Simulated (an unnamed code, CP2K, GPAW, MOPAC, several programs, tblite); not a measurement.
# WS2 (Tungstenite): cheap methods against density-functional theory, part 2 of 2

WS2 (Tungstenite) is computed with 7 methods, up to r2SCAN.

Several programs; a static lattice, no spin polarisation.

## Step 6: coarse PBE (low cutoff and mesh, the unnamed code)

The COD entry's cell or inner coordinates are ideal or old and differ from later refinements, so a difference from it is no clean test against experiment.

input.yaml

```yaml
crystal:
  lattice:
    - [3.1699447461, 0.0, 0.0]
    - [-1.5849723731, 2.7452526787, 0.0]
    - [0.0, 0.0, 12.491115982]
  atoms:
    - { symbol: W, position: [0.3333333333, 0.6666666667, 0.25] }
    - { symbol: W, position: [0.6666666667, 0.3333333333, 0.75] }
    - { symbol: S, position: [0.3333333333, 0.6666666667, 0.6248924639] }
    - { symbol: S, position: [0.6666666667, 0.3333333333, 0.1248924639] }
    - { symbol: S, position: [0.3333333333, 0.6666666667, 0.8751075361] }
    - { symbol: S, position: [0.6666666667, 0.3333333333, 0.3751075361] }
kpoints:
  mp_grid: { grid: [6, 6, 2] }
  band_path:
    path:
      - [0.0, 0.0, 0.0]
      - [0.5, 0.0, 0.0]
      - [0.3333333333, 0.3333333333, 0.0]
      - [0.0, 0.0, 0.5]
      - [0.5, 0.0, 0.5]
      - [0.3333333333, 0.3333333333, 0.5]
      - [0.171875, 0.174479, 0.0]
    npoints: 1
hamiltonian:
  xc: pbe
scf:
  occupations: { method: fermi_dirac, width: 0.02 }
  n_extra_bands: 5
output:
  forces: true
  stress: true
  eigenvalues: true
basis:
  ecutwfc: 260
```

The run is started by

```
$ dft run input.yaml --threads 2 --pin off --max-ram 3686MiB --backend cpu --events-out ev --progress --plain --runs-dir out
```

Output (excerpt; [...] marks lines left out):

```text
Warning: basis.ecutwfc = 260 eV is below the records' recommended 420 eV, and the density's cutoff is lower with it unless basis.ecutrho_ratio is high enough to keep the records' density cutoff: compare with a run at a higher cutoff
Warning: RAYON_NUM_THREADS=2 ignored (pool sized by the plan → 2); use --threads N
scf.n_extra_bands = 5 over 26 filled bands (N_el = 52.0): the run solves 31 bands
[...]
Pseudopotentials: kind: paw
Pseudopotential: W, paw, valence charge 14, recommended cutoff 420 eV (normal), W.paw
[...]
--- Forces (eV/Å), atoms counted from 1 ---
  atom   1  W     -0.00000000    -0.00000000     0.00000000
  atom   2  W     -0.00000000     0.00000000     0.00000000
  atom   3  S      0.00000000     0.00000000    -0.26924514
  atom   4  S      0.00000000    -0.00000000    -0.26924514
  atom   5  S      0.00000000     0.00000000     0.26924514
  atom   6  S      0.00000000    -0.00000000     0.26924514
[...]
--- Stress (GPa, compression-positive) ---
        3.141146       0.000000      -0.000000
       -0.000000       3.141146      -0.000000
       -0.000000      -0.000000       4.865397
  P = ⅓ Tr σ = 3.7159 GPa (37.159 kbar)
--- Band table (eV; the first three rows and the last of 14) ---
[...]
```

Run time: 1.1 s. Hardware: 2 threads of Arm Neoverse V2, shared host; peak memory 0.31 GiB.

Gap 1.04 eV; pressure 3.7 GPa.

Further single points at scaled volumes (the reference cell, shape and fractional coordinates held; logs not shown):

```
volume (Å³/atom)  energy (meV/atom, from the lowest)
           16.67                               104.8
           17.39                                34.9
           18.12                                 2.5
           18.84                                 0.0
           19.57                                18.8
           20.29                                63.6
```

A third-order Birch-Murnaghan fit gives V₀ = 18.57 Å³ an atom and B₀ = 151 GPa, with shape and fractional coordinates held. Such scaling stretches the stiff bonds within layers or molecular units too, so it hides the weak binding between them and B₀ can lie far above the relaxed modulus.

## Step 7: PBE (plane waves, the unnamed code)

input.yaml, as its differences from that of step 6:

```diff
@@ -13,3 +13,3 @@
 kpoints:
-  mp_grid: { grid: [6, 6, 2] }
+  mp_grid: { grid: [12, 12, 2] }
   band_path:
@@ -27,3 +27,3 @@
 scf:
-  occupations: { method: fermi_dirac, width: 0.02 }
+  occupations: { method: fixed }
   n_extra_bands: 5
@@ -33,3 +33 @@
   eigenvalues: true
-basis:
-  ecutwfc: 260
```

The run is started by

```
$ dft run input.yaml --threads 2 --pin off --max-ram 3686MiB --backend cpu --events-out ev --progress --plain --runs-dir out
```

Output:

```text
Warning: RAYON_NUM_THREADS=2 ignored (pool sized by the plan → 2); use --threads N
scf.n_extra_bands = 5 over 26 filled bands (N_el = 52.0): the run solves 31 bands
Engine: dft, aarch64-unknown-linux-gnu
[... 2 set-up lines as earlier in the session ...]
Pseudopotential: S, paw, valence charge 6, recommended cutoff 420 eV (normal), S.paw
Functional definition: PBE
  parameter kappa = 0.804
  parameter beta = 0.06672455060314922
  exchange = pbe_x(kappa = kappa, mu = beta*pi^2/3)
  correlation = pbe_c(beta = beta)
Crystal: 6 atoms, lattice volume = 108.701 Å³
Basis set: ecut = 420 eV, 2105 PW (Γ), exchange–correlation on 48×48×180 points (8 copies of the dense FFT grid, shifted against one another)
Bands: 31, of which v1, the nominal top of the filled ones, is band 26 counted from 1 (25 counted from 0)
Symmetry: 24 space group operations
Space group: P63/mmc (ITA 194), of the structure as read, at distance tolerance 4.8e-5 Å
k-points: 38 of 288
Non-local potential: W, projectors of the file, l = 0: 3, l = 1: 2, l = 2: 2, l = 3: 1
Non-local potential: S, projectors of the file, l = 0: 2, l = 1: 2, l = 2: 2
PAW form: soft (Blöchl's): semilocal exchange-correlation on the pseudo side does not see the compensation charge
PAW one-centre angular grid: W, 590 points (default); XC on 64 Gauss nodes
PAW one-centre angular grid: S, 110 points (default); XC on 64 Gauss nodes
Initial density: superposition of atomic densities (neutral atoms: chi_scale 0, normalization atom), corrected by the library's trained network
Initial wavefunctions: pseudopotential atomic-orbital guess
Functional: x = pbe(κ = 0.804, μ = 0.2195149727645171), c = pbe(β = 0.06672455060314922)
SCF iter   1: F=—  HF=-24382.780346 eV  |F-HF|=—  |Δ(HF+E_count)|=         —  Δρ=5.15e-3  dr2=1.67e-2  ethr=1.77e-3  ⟨swp⟩=5.0  Hψ=4748  notcnv=0  defer=84
preconditioner: auto → Resta (q_TF=auto, 2.413 Å⁻¹)  ε∞=7.7  [insulator: Δε(μ)=1.042 eV  Ē_g=8.279 eV  n_scr=26 (ndim 8)  ℏωp=21.4 eV  f_vac=0.024  ε∞_Penn≈7.7]
SCF iter   2: F=—  HF=-24382.784681 eV  |F-HF|=—  |Δ(HF+E_count)|=   4.33e-3  Δρ=2.75e-3  dr2=2.15e-3  ethr=3.21e-5  ⟨swp⟩=2.0  Hψ=1957  notcnv=0  defer=110
SCF iter   3: F=—  HF=-24382.788361 eV  |F-HF|=—  |Δ(HF+E_count)|=   3.68e-3  Δρ=1.24e-3  dr2=4.75e-4  ethr=4.13e-6  ⟨swp⟩=2.0  Hψ=1738  notcnv=0  defer=112
SCF iter   4: F=—  HF=-24382.789353 eV  |F-HF|=—  |Δ(HF+E_count)|=   9.92e-4  Δρ=6.39e-5  dr2=4.90e-6  ethr=9.13e-7  ⟨swp⟩=2.0  Hψ=1871  notcnv=0  defer=112
SCF iter   5: F=—  HF=-24382.789384 eV  |F-HF|=—  |Δ(HF+E_count)|=   3.14e-5  Δρ=1.28e-5  dr2=1.97e-7  ethr=9.43e-9  ⟨swp⟩=2.0  Hψ=1985  notcnv=0  defer=44
SCF iter   6: F=-24382.789384 eV  HF=-24382.789384 eV  |F-HF|=1.08e-8  |Δ(HF+E_count)|=   6.20e-8  Δρ=3.98e-6  dr2=2.54e-8  ethr=1.92e-10  ⟨swp⟩=10.7  Hψ=5755  notcnv=0
SCF 1 converged in 6 iterations: F = -24382.789384 eV  dr2 = 2.54e-8
NSCF: frozen V_eff on 7 k-points
SCF converged after 6 iterations
Free energy (F): -24382.789384 eV
Harris-Foulkes:  -24382.789384 eV  (|F-HF|=1.08e-8)
Internal energy: -24382.789384 eV  (E = F + TS)
E sigma→0 (E₀):  -24382.789384 eV
Fermi energy:    11.367236 eV
--- Per-component energies (eV) ---
  E_band       = -390.635456
  E_kinetic    = 1333.759174
  E_local      = -3634.464460  (includes V_loc(G=0)·N_el)
  E_nonlocal   = 114.752451
  E_hartree    = 1448.151325
  E_xc         = -924.811623
  E_vxc        = -830.744079  (∫ρ·V_xc dr)
  E_paw        = -19526.318952  (= ΣΔE_a)
  E_vpaw       = -270.244506  (= ΣTr[D̂ρ^β])
  E_aug_tail   = -0.000128  (compensation charges beyond the density's cutoff)
  E_ewald      = -3193.857170
  E_smearing   = -0.000000  (= −TS)
  E_closure    = 0.000000  (closes the sum)
  Σ components = -24382.789384   (vs F -24382.789384, Δ=0.00e0)
--- Forces (eV/Å), atoms counted from 1 ---
  atom   1  W     -0.00000000     0.00000000     0.00000000
  atom   2  W     -0.00000000     0.00000000     0.00000000
  atom   3  S     -0.00000000     0.00000000    -0.19542647
  atom   4  S      0.00000000    -0.00000000    -0.19542647
  atom   5  S     -0.00000000     0.00000000     0.19542647
  atom   6  S      0.00000000    -0.00000000     0.19542647
  max |Σ_I F_I| component: 5.55e-17 eV/Å
--- Stress (GPa, compression-positive) ---
        2.826181      -0.000000       0.000000
       -0.000000       2.826181       0.000000
        0.000000       0.000000       4.193032
  P = ⅓ Tr σ = 3.2818 GPa (32.818 kbar)
--- Band table (eV; the first three rows and the last of 38) ---
[... 4 lines left out ...]
```

It took 3.8 s on 2 threads of Arm Neoverse V2, shared host; peak memory 0.41 GiB.

Gap 1.04 eV; pressure 3.3 GPa.

## Step 8: r2SCAN (plane waves, the unnamed code)

input.yaml, as its differences from that of step 7:

```diff
@@ -25,3 +25,3 @@
 hamiltonian:
-  xc: pbe
+  xc: r2scan
 scf:
```

The run is started by

```
$ dft run input.yaml --threads 2 --pin off --max-ram 3686MiB --backend cpu --events-out ev --progress --plain --runs-dir out
```

Output:

```text
Warning: RAYON_NUM_THREADS=2 ignored (pool sized by the plan → 2); use --threads N
scf.n_extra_bands = 5 over 26 filled bands (N_el = 52.0): the run solves 31 bands
[... 2 set-up lines as earlier in the session ...]
Pseudopotential: W, paw, valence charge 14, recommended cutoff 500 eV (meta_gga), W.paw
Pseudopotential: S, paw, valence charge 6, recommended cutoff 500 eV (meta_gga), S.paw
Functional definition: r2SCAN
  parameter k0 = 0.174
  parameter k1 = 0.065
  parameter a1 = 4.9479
  exchange = r2scan_x(k0 = k0, k1 = k1, a1 = a1)
  correlation = r2scan_c
Crystal: 6 atoms, lattice volume = 108.701 Å³
Basis set: ecut = 500 eV, 2763 PW (Γ), exchange–correlation on 96×96×384 points (64 copies of the dense FFT grid, shifted against one another)
Bands: 31, of which v1, the nominal top of the filled ones, is band 26 counted from 1 (25 counted from 0)
[... 2 set-up lines as earlier in the session ...]
k-points: 38 of 288
[... 3 set-up lines as earlier in the session ...]
PAW frozen core: W, regenerated for the run's functional (the file was generated under x = pbe(κ = 0.804, μ = 0.2195149727645171), c = pbe(β = 0.06672455060314922))
PAW frozen core: S, regenerated for the run's functional (the file was generated under x = pbe(κ = 0.804, μ = 0.2195149727645171), c = pbe(β = 0.06672455060314922))
PAW one-centre angular grid: W, 590 points (default); XC on 160 Gauss nodes
PAW one-centre angular grid: S, 302 points (default); XC on 160 Gauss nodes
[... 2 set-up lines as earlier in the session ...]
Functional: x = r2scan, c = r2scan; τ floored in thin density (d = 2e-4 eV/Å³)
SCF iter   1: F=—  HF=-24423.134684 eV  |F-HF|=—  |Δ(HF+E_count)|=         —  Δρ=7.90e-3  dr2=4.42e-2  dr2_τ=1.67e-1  ethr=1.77e-3  ⟨swp⟩=5.0  Hψ=4797  notcnv=0  defer=82
preconditioner: auto → Resta (q_TF=auto, 2.413 Å⁻¹)  ε∞=7.0  [insulator: Δε(μ)=1.147 eV  Ē_g=8.712 eV  n_scr=26 (ndim 8)  ℏωp=21.4 eV  f_vac=0.024  ε∞_Penn≈7.0]
SCF iter   2: F=—  HF=-24423.274098 eV  |F-HF|=—  |Δ(HF+E_count)|=   1.39e-1  Δρ=4.65e-3  dr2=1.52e-2  dr2_τ=2.05e-3  ethr=8.51e-5  ⟨swp⟩=2.4  Hψ=2272  notcnv=0  defer=110
SCF iter   3: F=—  HF=-24423.278338 eV  |F-HF|=—  |Δ(HF+E_count)|=   4.24e-3  Δρ=2.70e-3  dr2=3.78e-3  dr2_τ=3.44e-4  ethr=2.92e-5  ⟨swp⟩=2.5  Hψ=1648  notcnv=0  defer=112
SCF iter   4: F=—  HF=-24423.281732 eV  |F-HF|=—  |Δ(HF+E_count)|=   3.39e-3  Δρ=2.27e-4  dr2=5.17e-5  dr2_τ=6.26e-6  ethr=7.27e-6  ⟨swp⟩=2.5  Hψ=1945  notcnv=0  defer=112
SCF iter   5: F=—  HF=-24423.281761 eV  |F-HF|=—  |Δ(HF+E_count)|=   2.88e-5  Δρ=7.02e-5  dr2=9.90e-6  dr2_τ=4.35e-7  ethr=9.95e-8  ⟨swp⟩=2.1  Hψ=1930  notcnv=0  defer=97
SCF iter   6: F=—  HF=-24423.281765 eV  |F-HF|=—  |Δ(HF+E_count)|=   3.51e-6  Δρ=1.31e-5  dr2=3.27e-7  dr2_τ=3.89e-8  ethr=1.90e-8  ⟨swp⟩=2.0  Hψ=1745  notcnv=0  defer=98
SCF iter   7: F=-24423.281765 eV  HF=-24423.281765 eV  |F-HF|=8.27e-9  |Δ(HF+E_count)|=   1.58e-7  Δρ=2.75e-6  dr2=5.91e-9  dr2_τ=6.21e-10  ethr=1.92e-10  ⟨swp⟩=11.1  Hψ=6255  notcnv=0
SCF 1 converged in 7 iterations: F = -24423.281765 eV  dr2 = 5.91e-9
NSCF: frozen V_eff on 7 k-points
SCF converged after 7 iterations
Free energy (F): -24423.281765 eV
Harris-Foulkes:  -24423.281765 eV  (|F-HF|=8.27e-9)
Internal energy: -24423.281765 eV  (E = F + TS)
E sigma→0 (E₀):  -24423.281765 eV
Fermi energy:    11.240487 eV
--- Per-component energies (eV) ---
  E_band       = -431.742476
  E_kinetic    = 1334.060293
  E_local      = -3633.728936  (includes V_loc(G=0)·N_el)
  E_nonlocal   = 115.574971
  E_hartree    = 1447.746367
  E_xc         = -867.034757
  E_vxc        = -900.432169  (∫ρ·V_xc dr)
  E_paw        = -19624.427472  (= ΣΔE_a)
  E_vpaw       = -287.211162  (= ΣTr[D̂ρ^β])
  E_aug_tail   = -0.000096  (compensation charges beyond the density's cutoff)
  E_vtau       = 44.502503  (kinetic-family band-sum trace: ∫τ·v_τ [+ j·A + Jᵃ·Aᵃ] dr)
  E_ewald      = -3193.857170
  E_core_change = -1.614965  (= ΣΔE_core)
  E_smearing   = -0.000000  (= −TS)
  E_closure    = 0.000000  (closes the sum)
  Σ components = -24423.281765   (vs F -24423.281765, Δ=0.00e0)
--- Forces (eV/Å), atoms counted from 1 ---
  atom   1  W     -0.00000000    -0.00000000     0.00000000
  atom   2  W     -0.00000000     0.00000000     0.00000000
  atom   3  S      0.00000000     0.00000000     0.05210118
  atom   4  S      0.00000000    -0.00000000     0.05210118
  atom   5  S     -0.00000000     0.00000000    -0.05210118
  atom   6  S      0.00000000    -0.00000000    -0.05210118
  max |Σ_I F_I| component: 1.39e-17 eV/Å
--- Stress (GPa, compression-positive) ---
        1.312701      -0.000000       0.000000
        0.000000       1.312701      -0.000000
        0.000000      -0.000000       1.123867
  P = ⅓ Tr σ = 1.2498 GPa (12.498 kbar)
--- Band table (eV; the first three rows and the last of 38) ---
[... 4 lines left out ...]
```

Wall time 9.8 s (2 threads of Arm Neoverse V2, shared host); peak memory 0.65 GiB.

Gap 1.15 eV; pressure 1.2 GPa.

## Step 9: GLLB-SC (GPAW): no result

run.py

```python
import json
from ase import Atoms
from gpaw import GPAW, PW, FermiDirac

atoms = Atoms(['W', 'W', 'S', 'S', 'S', 'S'],
              cell=[[3.16994475, 0.0, 0.0], [-1.58497237, 2.74525268, 0.0], [0.0, 0.0, 12.49111598]],
              scaled_positions=[[0.333333333, 0.666666667, 0.25], [0.666666667, 0.333333333, 0.75], [0.333333333, 0.666666667, 0.624892464], [0.666666667, 0.333333333, 0.124892464], [0.333333333, 0.666666667, 0.875107536], [0.666666667, 0.333333333, 0.375107536]],
              pbc=True)
calc = GPAW(mode=PW(400), xc='GLLBSC', kpts={'size': (6, 6, 2), 'gamma': True},
            occupations=FermiDirac(0.02), maxiter=100, legacy_gpaw=True, txt='gpaw.txt')
atoms.calc = calc
res = {'energy': atoms.get_potential_energy(force_consistent=True)}
res['electrons'] = calc.get_number_of_electrons()
res['k'] = calc.get_ibz_k_points().tolist()
res['levels'] = [calc.get_eigenvalues(kpt=i).tolist() for i in range(len(res['k']))]
points = [[0.0, 0.0, 0.0], [0.5, 0.0, 0.0], [0.333333, 0.333333, 0.0], [0.0, 0.0, 0.5], [0.5, 0.0, 0.5], [0.333333, 0.333333, 0.5], [0.171875, 0.174479, 0.0]]
bands = calc.fixed_density(kpts=points, symmetry='off', nbands=round(res['electrons']) // 2 + 6, convergence={'bands': -2}, txt='bands.txt')
res['points'] = [bands.get_eigenvalues(kpt=i).tolist() for i in range(len(points))]
homo, lumo = bands.get_homo_lumo()
potential = calc.hamiltonian.xc.response.calculate_discontinuity_potential(homo, lumo)
res['discontinuity'] = bands.hamiltonian.xc.response.calculate_discontinuity(potential)
json.dump(res, open('results.json', 'w'))
print('free energy (eV):', round(res['energy'], 5))
```

The run is started by

```
$ python run.py
```

Output:

```text
[... start of the log left out ...]
XC:             -47.788363
Entropy (-ST):   -0.000000
Local:           +0.751511
SIC:             +0.000000
--------------------------
Free energy:    -47.932777
Extrapolated:   -47.932777

GLLBSC response reference energy: 7.67324 eV (from HOMO)

Showing only first 2 kpts
 Kpt  Band  Eigenvalues  Occupancy
  0    24      6.61963    2.00000
  0    25      7.67352    2.00000
  0    26     10.08570    0.00000
  0    27     10.08570    0.00000

  1    24      7.37059    2.00000
  1    25      7.37062    2.00000
  1    26     10.08055    0.00000
  1    27     10.08055    0.00000

Fermi level: 8.31874

Gap: 1.184 eV
Transition (v -> c):
  (s=0, k=0, n=25, [0.00, 0.00, 0.00]) -> (s=0, k=10, n=26, [0.33, -0.17, 0.00])
Direct/indirect transitions are different
Direct gap: 1.757 eV
Transition at: (s=0, k=14, n=25, [0.33, 0.33, 0.00])

gpaw.KohnShamConvergenceError: Did not converge!  See text output for help.
```

The run did not converge.

## Step 10: PM7 (MOPAC): no result

run.mop

```
PM7 1SCF GRADIENTS AUX(PRECISION=6) THREADS=1
crystal as a cluster of 3x3x1 conventional cells

W -0.000000 1 1.830168 1 3.122779 1
W 1.584972 1 0.915084 1 9.368337 1
S -0.000000 1 1.830168 1 7.805604 1
S 1.584972 1 0.915084 1 1.560046 1
S -0.000000 1 1.830168 1 10.931070 1
S 1.584972 1 0.915084 1 4.685512 1
W -1.584972 1 4.575421 1 3.122779 1
W -0.000000 1 3.660337 1 9.368337 1
S -1.584972 1 4.575421 1 7.805604 1
S -0.000000 1 3.660337 1 1.560046 1
S -1.584972 1 4.575421 1 10.931070 1
S -0.000000 1 3.660337 1 4.685512 1
W -3.169945 1 7.320674 1 3.122779 1
W -1.584972 1 6.405590 1 9.368337 1
S -3.169945 1 7.320674 1 7.805604 1
S -1.584972 1 6.405590 1 1.560046 1
S -3.169945 1 7.320674 1 10.931070 1
S -1.584972 1 6.405590 1 4.685512 1
W 3.169945 1 1.830168 1 3.122779 1
W 4.754917 1 0.915084 1 9.368337 1
S 3.169945 1 1.830168 1 7.805604 1
S 4.754917 1 0.915084 1 1.560046 1
S 3.169945 1 1.830168 1 10.931070 1
S 4.754917 1 0.915084 1 4.685512 1
W 1.584972 1 4.575421 1 3.122779 1
W 3.169945 1 3.660337 1 9.368337 1
S 1.584972 1 4.575421 1 7.805604 1
S 3.169945 1 3.660337 1 1.560046 1
S 1.584972 1 4.575421 1 10.931070 1
S 3.169945 1 3.660337 1 4.685512 1
W -0.000000 1 7.320674 1 3.122779 1
W 1.584972 1 6.405590 1 9.368337 1
S -0.000000 1 7.320674 1 7.805604 1
S 1.584972 1 6.405590 1 1.560046 1
S -0.000000 1 7.320674 1 10.931070 1
S 1.584972 1 6.405590 1 4.685512 1
W 6.339889 1 1.830168 1 3.122779 1
W 7.924862 1 0.915084 1 9.368337 1
S 6.339889 1 1.830168 1 7.805604 1
S 7.924862 1 0.915084 1 1.560046 1
S 6.339889 1 1.830168 1 10.931070 1
S 7.924862 1 0.915084 1 4.685512 1
W 4.754917 1 4.575421 1 3.122779 1
W 6.339889 1 3.660337 1 9.368337 1
S 4.754917 1 4.575421 1 7.805604 1
S 6.339889 1 3.660337 1 1.560046 1
S 4.754917 1 4.575421 1 10.931070 1
S 6.339889 1 3.660337 1 4.685512 1
W 3.169945 1 7.320674 1 3.122779 1
W 4.754917 1 6.405590 1 9.368337 1
S 3.169945 1 7.320674 1 7.805604 1
S 4.754917 1 6.405590 1 1.560046 1
S 3.169945 1 7.320674 1 10.931070 1
S 4.754917 1 6.405590 1 4.685512 1
Tv 9.509834 1 0.000000 1 0.000000 1
Tv -4.754917 1 8.235758 1 0.000000 1
Tv 0.000000 1 0.000000 1 12.491116 1
```

The run is started by

```
$ mopac run.mop
```

Output:

```text
[... start of the log left out ...]
    35         S         -0.0000      7.3207     10.9311
    36         S          1.5850      6.4056      4.6855
    37         W          6.3399      1.8302      3.1228
    38         W          7.9249      0.9151      9.3683
    39         S          6.3399      1.8302      7.8056
    40         S          7.9249      0.9151      1.5600
    41         S          6.3399      1.8302     10.9311
    42         S          7.9249      0.9151      4.6855
    43         W          4.7549      4.5754      3.1228
    44         W          6.3399      3.6603      9.3683
    45         S          4.7549      4.5754      7.8056
    46         S          6.3399      3.6603      1.5600
    47         S          4.7549      4.5754     10.9311
    48         S          6.3399      3.6603      4.6855
    49         W          3.1699      7.3207      3.1228
    50         W          4.7549      6.4056      9.3683
    51         S          3.1699      7.3207      7.8056
    52         S          4.7549      6.4056      1.5600
    53         S          3.1699      7.3207     10.9311
    54         S          4.7549      6.4056      4.6855

 General Reference for PM7:
 "Optimization of Parameters for Semiempirical Methods VI: More Modifications to the
 NDDO Approximations and Re-optimization of Parameters", J. J. P. Stewart, J. Mol. Mod., 1:32, 19 (2013)

           Empirical Formula: W18 S36  =    54 atoms

      RHF CALCULATION, NO. OF DOUBLY OCCUPIED LEVELS = 162

 ALL CONVERGERS ARE NOW FORCED ON
 SHIFT=10, PULAY ON, CAMP-KING ON
 AND ITERATION COUNTER RESET
```

The run met its time limit.

## Step 11: All methods side by side

Gap and time are those of the single point on the reference cell; the volume comes from each method's relaxation, or else from its energy curve; the modulus is at fixed shape. Times are rough (shared host).

```
           method                 kind  gap (eV)  volume (Å³/atom)  B₀ (GPa)  atoms computed  CPU time
GFN1-xTB (tblite)        tight binding      2.33             18.28       146              54         –
GFN2-xTB (tblite)        tight binding      1.39             19.07        79              54         –
         PBE/DZVP          small basis      1.08             18.36       157               6         –
          PBE/SZV          small basis      0.59             18.83       155               6         –
       coarse PBE  low cutoff and mesh      1.04             18.57       151               6     1.9 s
              PBE          plane waves      1.04                 –         –               6     7.5 s
           r2SCAN          plane waves      1.15                 –         –               6      19 s
```

## Step 12: What came out

What follows sums up all 2 parts.

```
                                      quantity                                              value
                                        r2SCAN                                        gap 1.15 eV
gap: nearest and farthest of the other methods  PBE/DZVP (-0.07 eV), GFN1-xTB (tblite) (+1.18 eV)
```

In words: Among the 5 methods compared for the gap (full PBE left aside), PBE/DZVP is nearest to r2SCAN and GFN1-xTB (tblite) farthest. A minimal basis or a coarse cutoff and mesh shifts results by its own error, so closeness to r2SCAN can be chance. Cluster runs see only the k-points that fold onto the zone centre, so their gaps can miss the band edges. No r2SCAN modulus is at hand, so moduli aren't ranked. r2SCAN is a yardstick, not the truth: it usually gives gaps below the measured ones. Spin-orbit coupling is left out throughout.
